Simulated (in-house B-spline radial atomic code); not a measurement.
# Hs³³⁺: ionisation energy by several methods

How far do functionals differ on the ionisation energy of Hs³³⁺? Each run solves Hs³³⁺ and then the next ion ([Xe] 4f14 5d6).

Method: scalar-relativistic (X2C), several functionals, spin-polarised, exact exchange averaged over the configuration; spherical all-electron atom at the radial basis limit. Code: in-house B-spline radial atomic code version 1.

### 1 What is computed

- element: hassium (Z = 108)
- charge: +33
- electrons: 75
- configuration: [Xe] 4f14 5d7
- nucleus: Fermi, rms radius 5.967 fm

Outer shells as boxes (Hund's rule):

[Xe] 4f14 5d7
```
[Xe] core
4f [↑↓][↑↓][↑↓][↑↓][↑↓][↑↓][↑↓]
5d [↑↓][↑↓][↑ ][↑ ][↑ ]
```

Where spins are not typed, each open shell is filled with up spins first.

### 2 LC-ωPBE, a range-separated hybrid

Settings, as recorded:

```ini
Z = 108
electrons = 75.0
configuration = [Xe] 4f14 5d7
hamiltonian = x2c
method = lc_wpbe
spin_polarised = True
nucleus = fermi
rms_radius = 5.966643181944908
mass_number = 269
atomic_mass = 269.133649
speed_of_light = 137.035999084
exact_exchange = averaged over the configuration
```

Launch:

```bash
$ python run_scf.py task.json out
```

task.json lists these runs, among others, and the program works through them in turn.

Main fields of the result record, rounded:

```text
status: converged
scf [iteration, energy, orbital gradient]:
  - [1, -41933.735297, 7.19]
  - [2, -42102.2187495, 2.93]
  - [3, -42135.0387865, 0.834]
  - [4, -42138.0620218, 0.254]
  - [5, -42138.2846591, 0.102]
  - [6, -42138.3378789, 0.00516]
  - [7, -42138.3379193, 6.17e-05]
  - [8, -42138.3379193, 3.54e-06]
  - [9, -42138.3379193, 1.52e-07]
energy [hartree]: {"total": -42138.3379193, "kinetic": 58096.4829091, "nuclear": -111997.011842, "coulomb": 12386.0580009, "exact_exchange": -16.5261598911, "xc": -607.340827927}
orbitals [hartree, bohr; first row names the columns]:
  - ["name", "occ", "eps", "<r>", "<r^2>", "<1/r>", "r_max"]
  - ["1s up", 1.0, -6398.7137, 0.009469, 0.00013512, 209.75, 0.0046528]
  - ["1s down", 1.0, -6398.7137, 0.009469, 0.00013512, 209.75, 0.0046528]
  - ["2s up", 1.0, -1308.1613, 0.042855, 0.0022573, 51.95, 0.03655]
  - ["2s down", 1.0, -1308.1141, 0.042854, 0.0022572, 51.952, 0.036549]
  - ["2p up", 3.0, -1031.4284, 0.042424, 0.0022344, 31.125, 0.032279]
  - ["2p down", 3.0, -1031.3856, 0.042423, 0.0022343, 31.125, 0.032278]
  - ["3s up", 1.0, -374.11813, 0.11371, 0.014986, 17.59, 0.10609]
  - ["3s down", 1.0, -374.09734, 0.11371, 0.014986, 17.589, 0.1061]
  - ["3p up", 3.0, -299.55339, 0.12125, 0.017204, 12.197, 0.11223]
  - ["3p down", 3.0, -299.53143, 0.12124, 0.017202, 12.197, 0.11223]
  - ["3d up", 5.0, -244.80108, 0.11299, 0.014915, 10.598, 0.09334]
  - ["3d down", 5.0, -244.76372, 0.11299, 0.014915, 10.598, 0.093351]
  - ["4s up", 1.0, -130.17903, 0.2435, 0.067158, 7.3152, 0.23483]
  - ["4s down", 1.0, -130.1381, 0.24352, 0.067168, 7.313, 0.23486]
  - ["4p up", 3.0, -105.67556, 0.26778, 0.081609, 5.4993, 0.25725]
  - ["4p down", 3.0, -105.64092, 0.26777, 0.081589, 5.4985, 0.2573]
  - ["4d up", 5.0, -85.028719, 0.27779, 0.088691, 4.8035, 0.26121]
  - ["4d down", 5.0, -84.986624, 0.27773, 0.08863, 4.8038, 0.26128]
  - ["5s up", 1.0, -57.386037, 0.47073, 0.24741, 3.4173, 0.46374]
  - ["5s down", 1.0, -57.210677, 0.47004, 0.24677, 3.4274, 0.46303]
  - ["5p up", 3.0, -48.63759, 0.52255, 0.30548, 2.7323, 0.51558]
  - ["5p down", 3.0, -48.427614, 0.52217, 0.30516, 2.7366, 0.51492]
  - ["4f up", 7.0, -66.42121, 0.26353, 0.079898, 4.4356, 0.21981]
  - ["4f down", 7.0, -66.377799, 0.26338, 0.079787, 4.437, 0.21984]
  - ["5d up", 5.0, -40.559554, 0.56759, 0.36245, 2.3941, 0.55759]
  - ["5d down", 2.0, -40.349675, 0.56778, 0.36282, 2.3944, 0.55717]
sum_r [bohr^k]: {"-1": 1122.271, "1": 19.05208, "2": 7.792833}
radius_at_0.001 [bohr]: 1.36
radius_enclosing_fraction [bohr]: {"0.5": 0.2119, "0.9": 0.551, "0.99": 0.8364}
slater [hartree]:
  F0(5p up,5p up): 1.7137
  F2(5p up,5p up): 0.91736
  F0(5p up,5p down): 1.7144
  F2(5p up,5p down): 0.91721
  F0(5p up,5d up): 1.6397
  F2(5p up,5d up): 0.86265
  G1(5p up,5d up): 1.0856
  G3(5p up,5d up): 0.69285
  F0(5p up,5d down): 1.6395
  F2(5p up,5d down): 0.86215
  F0(5p down,5p down): 1.715
  F2(5p down,5p down): 0.91706
  F0(5p down,5d up): 1.6402
  F2(5p down,5d up): 0.86231
  F0(5p down,5d down): 1.64
  F2(5p down,5d down): 0.86182
  G1(5p down,5d down): 1.0848
  G3(5p down,5d down): 0.69188
  F0(5d up,5d up): 1.5778
  F2(5d up,5d up): 0.83282
  F4(5d up,5d up): 0.57746
  F0(5d up,5d down): 1.5775
  F2(5d up,5d down): 0.83232
  F4(5d up,5d down): 0.57696
  F0(5d down,5d down): 1.5772
  F2(5d down,5d down): 0.83181
  F4(5d down,5d down): 0.57646
ionisation_energy [hartree]: 40.8427759
```

Run time: 2.5 s. Hardware: 1 thread, shared host.

The run also solves the next ion with the same method; the record keeps the difference, ionisation_energy. radius_at_0.001 is where the density falls to 0.001 electrons per bohr³.

Radial density 4πr²n(r) and radial functions P(r) = rR(r):

| r (bohr) | 4πr²n | 5p down | 5d down |
| --- | --- | --- | --- |
| 0.00110 | 101.1 | 0.0237 | 0.0001 |
| 0.00163 | 132.3 | 0.0393 | 0.0004 |
| 0.00241 | 163.1 | 0.0653 | 0.0009 |
| 0.00358 | 185.3 | 0.1088 | 0.0025 |
| 0.00531 | 187.7 | 0.1782 | 0.0065 |
| 0.00789 | 166.6 | 0.2823 | 0.0172 |
| 0.0117 | 142.8 | 0.4174 | 0.0437 |
| 0.0174 | 157.7 | 0.5469 | 0.1061 |
| 0.0258 | 211.0 | 0.5612 | 0.2346 |
| 0.0383 | 215.2 | 0.2933 | 0.4513 |
| 0.0568 | 174.0 | -0.2979 | 0.6839 |
| 0.0844 | 213.4 | -0.7541 | 0.6496 |
| 0.125 | 180.4 | -0.2373 | 0.0055 |
| 0.186 | 150.2 | 0.9119 | -0.8823 |
| 0.276 | 142.7 | 0.5434 | -0.6060 |
| 0.409 | 60.57 | -1.2700 | 0.9639 |
| 0.608 | 35.96 | -1.5075 | 1.5552 |
| 0.902 | 3.999 | -0.4321 | 0.6274 |
| 1.34 | 0.02975 | -0.0262 | 0.0610 |
| 1.99 | 4.860e-06 | -0.0002 | 0.0008 |

On the record's full grid the radial density has clear maxima near r = 0.0044, 0.031, 0.10, 0.23 bohr.

X-ray form factor of the spherical density:

```csv
sinθ/λ (1/Å),f (electrons)
0,75.000
0.1,74.430
0.2,72.768
0.3,70.152
0.4,66.788
0.6,58.789
0.8,50.598
1,43.402
1.4,32.934
1.8,25.929
2.5,17.892
4,11.497
6,6.850
```

### 3 BHandHLYP, a global hybrid

Settings: those of step 2 with these lines changed.

```diff
@@ -4,3 +4,3 @@
 hamiltonian = x2c
-method = lc_wpbe
+method = bhandhlyp
 spin_polarised = True
```

From the record:

```text
status: converged
iterations: 9
energy [hartree]: {"total": -42135.577262, "kinetic": 58068.4325263, "nuclear": -111969.592994, "coulomb": 12386.4100439, "exact_exchange": -305.435034097, "xc": -315.391804029}
orbitals [hartree, bohr; first row names the columns]:
  - ["name", "occ", "eps", "<r>"]
  - ["1s up", 1.0, -6420.2647, 0.0094669]
  - ["1s down", 1.0, -6420.264, 0.0094668]
  - ["2s up", 1.0, -1316.2889, 0.042844]
  - ["2s down", 1.0, -1316.2202, 0.042843]
  - ["2p up", 3.0, -1037.9822, 0.042424]
  - ["2p down", 3.0, -1037.9082, 0.042422]
  - ["3s up", 1.0, -378.03841, 0.11367]
  - ["3s down", 1.0, -378.0073, 0.11366]
  - ["3p up", 3.0, -302.75628, 0.12121]
  - ["3p down", 3.0, -302.72109, 0.1212]
  - ["3d up", 5.0, -247.33177, 0.11301]
  - ["3d down", 5.0, -247.26655, 0.11302]
  - ["4s up", 1.0, -132.14358, 0.24348]
  - ["4s down", 1.0, -132.06625, 0.24353]
  - ["4p up", 3.0, -107.29445, 0.26743]
  - ["4p down", 3.0, -107.22474, 0.26743]
  - ["4d up", 5.0, -86.226435, 0.27731]
  - ["4d down", 5.0, -86.127669, 0.27748]
  - ["5s up", 1.0, -58.055549, 0.47197]
  - ["5s down", 1.0, -57.745092, 0.47097]
  - ["5p up", 3.0, -49.141282, 0.52285]
  - ["5p down", 3.0, -48.739642, 0.52247]
  - ["4f up", 7.0, -67.152555, 0.26344]
  - ["4f down", 7.0, -67.089431, 0.26327]
  - ["5d up", 5.0, -40.74744, 0.56812]
  - ["5d down", 2.0, -40.496723, 0.56831]
sum_r [bohr^k]: {"-1": 1121.901, "1": 19.05253, "2": 7.794757}
ionisation_energy [hartree]: 40.8366165
```

Wall time 0.92 s (1 thread, shared host).

### 4 r2SCAN0, a global hybrid

Settings: those of step 3 with these lines changed.

```diff
@@ -4,3 +4,3 @@
 hamiltonian = x2c
-method = bhandhlyp
+method = r2scan0
 spin_polarised = True
```

From the record:

```text
status: converged
iterations: 7
energy [hartree]: {"total": -42135.0246086, "kinetic": 58065.9623673, "nuclear": -111966.616857, "coulomb": 12386.2079619, "exact_exchange": -152.71880666, "xc": -467.859273825}
orbitals [hartree, bohr; first row names the columns]:
  - ["name", "occ", "eps", "<r>"]
  - ["1s up", 1.0, -6413.0944, 0.0094696]
  - ["1s down", 1.0, -6413.0942, 0.0094696]
  - ["2s up", 1.0, -1314.0104, 0.042848]
  - ["2s down", 1.0, -1313.9353, 0.042847]
  - ["2p up", 3.0, -1036.042, 0.042428]
  - ["2p down", 3.0, -1035.9688, 0.042426]
  - ["3s up", 1.0, -376.9934, 0.11365]
  - ["3s down", 1.0, -376.97146, 0.11365]
  - ["3p up", 3.0, -301.81255, 0.1212]
  - ["3p down", 3.0, -301.78645, 0.12119]
  - ["3d up", 5.0, -246.47351, 0.11303]
  - ["3d down", 5.0, -246.41541, 0.11303]
  - ["4s up", 1.0, -131.61738, 0.24346]
  - ["4s down", 1.0, -131.5505, 0.24354]
  - ["4p up", 3.0, -106.82256, 0.26741]
  - ["4p down", 3.0, -106.76985, 0.26745]
  - ["4d up", 5.0, -85.797831, 0.27744]
  - ["4d down", 5.0, -85.723212, 0.27753]
  - ["5s up", 1.0, -57.768432, 0.47216]
  - ["5s down", 1.0, -57.494032, 0.47114]
  - ["5p up", 3.0, -48.920903, 0.52296]
  - ["5p down", 3.0, -48.576731, 0.52246]
  - ["4f up", 7.0, -66.812272, 0.26354]
  - ["4f down", 7.0, -66.750622, 0.2634]
  - ["5d up", 5.0, -40.602592, 0.56755]
  - ["5d down", 2.0, -40.327835, 0.5676]
sum_r [bohr^k]: {"-1": 1121.859, "1": 19.05151, "2": 7.79169}
ionisation_energy [hartree]: 40.8448974
```

It took 1 s on 1 thread, shared host.

Meta-GGA runs start from a PBE run whose iterations are not counted.

### 5 Results

| method | rung | total energy (hartree) | ΔSCF (eV) | −ε highest (eV) | ΔSCF less tabulated (eV) |
| --- | --- | --- | --- | --- | --- |
| BHandHLYP | global hybrid | -42135.5773 | 1111.22 | 1101.97 (5d down) | +10.22 |
| r2SCAN0 | global hybrid | -42135.0246 | 1111.45 | 1097.38 (5d down) | +10.45 |
| LC-ωPBE | range-separated hybrid | -42138.3379 | 1111.39 | 1097.97 (5d down) | +10.39 |

Tables give 1101 ± 5 eV (tabulated theoretical; NIST Atomic Spectra Database) for the ionisation energy. BHandHLYP misses by +10.22 eV, the least, and r2SCAN0 by +10.45 eV (0.95 %), the most. All methods miss on the same side by much the same amount, which points to something that they share. Relativistic terms that these runs lack can be as large as the gaps between close methods, so the nearest may be so by luck. Spin-orbit coupling is left out. Open shells are averaged (over orientations, and over spins where the run is restricted), while tables refer to the lowest levels.

What each method cost (CPU seconds, one thread, shared host; runs marked * also made radial tables):

| method | CPU time | miss (eV) |
| --- | --- | --- |
| BHandHLYP* | 0.92 s | +10.22 |
| r2SCAN0 | 1 s | +10.45 |
| LC-ωPBE* | 2.5 s | +10.39 |
